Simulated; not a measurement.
# GeNH₂ (quartet): from Hartree-Fock to the top rungs at distance Ge1–N2 = 7.760 Å, cc-pVDZ, part 2 of 2

Gaussian basis; cc-pVDZ, core rule «outside noble gas», up to 15 orbitals frozen. The steps go on from the part before.

## (11) CASSCF and MRCISD+Q, 11 electrons in 10 orbitals

in.yaml reads:

```yaml
crystal:
  periodic: [false, false, false]
  atoms:
    - {symbol: Ge, position_ang: [0.000000, 0.000000, 6.116958]}
    - {symbol: N, position_ang: [0.000000, 0.000000, -1.643042]}
    - {symbol: H, position_ang: [0.000000, 0.830871, -2.236958]}
    - {symbol: H, position_ang: [0.000000, -0.830871, -2.236958]}
basis:
  gaussian: {orbitals: cc-pVDZ}
magnetization: {spin_polarized: false, initial_magnetization: 3}
correlation: {method: fic_mrcisd_q, electrons: outside_noble_gas, active_space: {window: {electrons: 11, orbitals: 10}, shells: [{species: Ge, l: s, shell: 4}, {species: Ge, l: p, shell: 4}, {species: H, l: s, shell: 1}, {species: "N", l: s, shell: 2}, {species: "N", l: p, shell: 2}]}}
```

Command:

```bash
$ dft run in.yaml --threads 1 --pin off --events-out ev --progress --plain --max-ram 2393MiB
```

Standard output, shortened:

```text
Functional definition: HF
  name "HF"
  cite "Fock, Z. Phys. 61, 126 (1930) doi:10.1007/BF01340294"
  parent pbe
[...]
909 factors; integrals over basis functions are off by at most 1.5e-7 eV
[...]
mean field -57983.39357828 eV, -2130.8504114459 hartree, gradient 2.2e-6 eV, S^2 3.750000; 12 other end points of the search recorded, 0 dependent functions left out
reference -57983.39357828 eV, -2130.8504114459 hartree; 22, 19 occupied and 29, 32 virtual orbitals, 909 factors
state -57985.02292670 eV, -2130.9102888960 hartree
contracted CI cycle   1: correlation 0.00000000 eV, 0.0000000000 hartree, residual 1.87e1 eV
contracted CI cycle   2: correlation -4.19564126 eV, -0.1541869722 hartree, residual 3.45e0 eV
contracted CI cycle   3: correlation -4.32885853 eV, -0.1590826168 hartree, residual 6.95e-1 eV
contracted CI cycle   4: correlation -4.33497149 eV, -0.1593072639 hartree, residual 1.59e-1 eV
contracted CI cycle   5: correlation -4.33525384 eV, -0.1593176400 hartree, residual 3.82e-2 eV
contracted CI cycle   6: correlation -4.33527127 eV, -0.1593182807 hartree, residual 8.79e-3 eV
contracted CI cycle   7: correlation -4.33527216 eV, -0.1593183135 hartree, residual 2.10e-3 eV
contracted CI cycle   8: correlation -4.33527222 eV, -0.1593183154 hartree, residual 4.55e-4 eV
state -57985.02292670 eV, -2130.9102888960 hartree; corrected -57989.66526114 eV, -2131.0808915400 hartree
Total energy: -57989.66526114 eV, -2131.0808915400 hartree
Checks for a lower state left out: starts, orbital_swaps
```

Wall time 12 s (1 thread of Arm Neoverse V1, shared host); peak memory 0.54 GiB.

From the report: 6,300 determinants; active occupations 2.00, 1.98, 1.98, 1.97, 1.00, 1.00, 1.00, 0.03, 0.02, 0.02.

## (12) CASSCF and NEVPT2, 11 electrons in 10 orbitals

in.yaml reads:

```yaml
crystal:
  periodic: [false, false, false]
  atoms:
    - {symbol: Ge, position_ang: [0.000000, 0.000000, 6.116958]}
    - {symbol: N, position_ang: [0.000000, 0.000000, -1.643042]}
    - {symbol: H, position_ang: [0.000000, 0.830871, -2.236958]}
    - {symbol: H, position_ang: [0.000000, -0.830871, -2.236958]}
basis:
  gaussian: {orbitals: cc-pVDZ}
magnetization: {spin_polarized: false, initial_magnetization: 3}
correlation: {method: sc_nevpt2, electrons: outside_noble_gas, active_space: {window: {electrons: 11, orbitals: 10}, shells: [{species: Ge, l: s, shell: 4}, {species: Ge, l: p, shell: 4}, {species: H, l: s, shell: 1}, {species: "N", l: s, shell: 2}, {species: "N", l: p, shell: 2}]}}
```

The command is unchanged.

Standard output, shortened:

```text
Functional definition: HF
  name "HF"
  cite "Fock, Z. Phys. 61, 126 (1930) doi:10.1007/BF01340294"
  parent pbe
[...]
909 factors; integrals over basis functions are off by at most 1.5e-7 eV
[...]
mean field -57983.39357828 eV, -2130.8504114459 hartree, gradient 2.2e-6 eV, S^2 3.750000; 12 other end points of the search recorded, 0 dependent functions left out
reference -57983.39357828 eV, -2130.8504114459 hartree; 22, 19 occupied and 29, 32 virtual orbitals, 909 factors
state -57985.02292670 eV, -2130.9102888960 hartree
state -57985.02292670 eV, -2130.9102888960 hartree; corrected -57988.73147293 eV, -2131.0465754561 hartree
Total energy: -57988.73147293 eV, -2131.0465754561 hartree
Checks for a lower state left out: starts, orbital_swaps
```

Wall time 8.5 s (1 thread of Arm Neoverse V1, shared host).

From the report: 6,300 determinants; active occupations 2.00, 1.98, 1.98, 1.97, 1.00, 1.00, 1.00, 0.03, 0.02, 0.02.

## (13) How many determinants matter

Natural occupations of the CASSCF valence state about the gap (report; correlated orbitals 3 to 10): 1.976, 1.966, 1.000, 1.000, 1.000, 0.034, 0.024, 0.024. The count of effectively unpaired electrons, Σ n²(2 − n)², is 3.02; a single determinant of this spin has 3.

## (14) The ladder

The yardstick is UCCSDT(Q), where the cluster series has nearly closed. Rows without a time come out of other runs: HF, MP2 and CCSD of CCSD(T), CCSDT of CCSDT(Q), CASSCF and MRCISD of the multireference runs.

Differences are taken before rounding.

```tsv
method	energy from the lowest RHF (kcal/mol)	from UCCSDT(Q) (kcal/mol)	time
RHF	0.00	+144.57	
UHF	-4.81	+139.76	
RMP2	-119.50	+25.07	
UMP2	-119.75	+24.83	
CISD	-131.94	+12.63	6.5 s
RCCSD	-141.69	+2.88	
UCCSD	-141.99	+2.58	
RCCSD(T)	-143.82	+0.76	9 s
UCCSD(T)	-144.05	+0.53	9.5 s
BCCD(T)	-143.82	+0.76	9.5 s
RCCSDT	-144.20	+0.37	
UCCSDT	-144.42	+0.15	
RCCSDT(Q)	-144.35	+0.22	27 s
UCCSDT(Q)	-144.57	0	26 s
CASSCF pair	-12.48	+132.09	
NEVPT2 pair	-121.18	+23.39	11 s
MRCISD pair	-133.58	+11.00	
MRCISD+Q pair	-144.38	+0.19	12 s
CASSCF valence	-37.57	+107.00	
NEVPT2 valence	-123.09	+21.48	8.5 s
MRCISD valence	-137.55	+7.03	
MRCISD+Q valence	-144.63	-0.06	12 s
```

Among the levels timed on like hardware and quicker than the yardstick, those that no quicker one beats, quickest first: CISD (6.5 s, +12.63 kcal/mol); RCCSD(T) (9 s, +0.76 kcal/mol); UCCSD(T) (9.5 s, +0.53 kcal/mol); MRCISD+Q valence (12 s, -0.06 kcal/mol).

## (15) Outcome

This closing draws on all 2 parts.

| quantity | value |
| --- | --- |
| UCCSDT(Q) below the RHF energy | -6.2693 eV |
| RMP2 from UCCSDT(Q) | +25.07 kcal/mol |
| UMP2 from UCCSDT(Q) | +24.83 kcal/mol |
| RCCSD from UCCSDT(Q) | +2.88 kcal/mol |
| RCCSD(T) from UCCSDT(Q) | +0.76 kcal/mol |
| UCCSD(T) from UCCSDT(Q) | +0.53 kcal/mol |
| RCCSDT(Q) from UCCSDT(Q) | +0.22 kcal/mol |
| NEVPT2 pair from UCCSDT(Q) | +23.39 kcal/mol |
| MRCISD+Q pair from UCCSDT(Q) | +0.19 kcal/mol |
| NEVPT2 valence from UCCSDT(Q) | +21.48 kcal/mol |
| levels within 1 kcal/mol (43 meV) | RCCSD(T), UCCSD(T), BCCD(T), RCCSDT, UCCSDT, RCCSDT(Q), MRCISD+Q pair, MRCISD+Q valence |
| T1 diagnostic | 0.016 |
| effectively unpaired electrons | 3.02 |

What this shows: RCCSD(T) misses by +0.76 kcal/mol, 0.5 % of the correlation energy. One determinant dominates. Of the multireference levels listed MRCISD+Q valence comes nearest in total energy (-0.06 kcal/mol), which doesn't show that its space is the better one. These misses are within one basis, not against nature; the frozen cores of restricted and unrestricted runs differ, which can shift their rows.

MRCISD+Q valence reaches 0.06 kcal/mol from the reference in 12 s, where UCCSDT(Q) took 26 s; the quickest level in the cost chart, CISD, takes 6.5 s and misses by 12.63 kcal/mol.
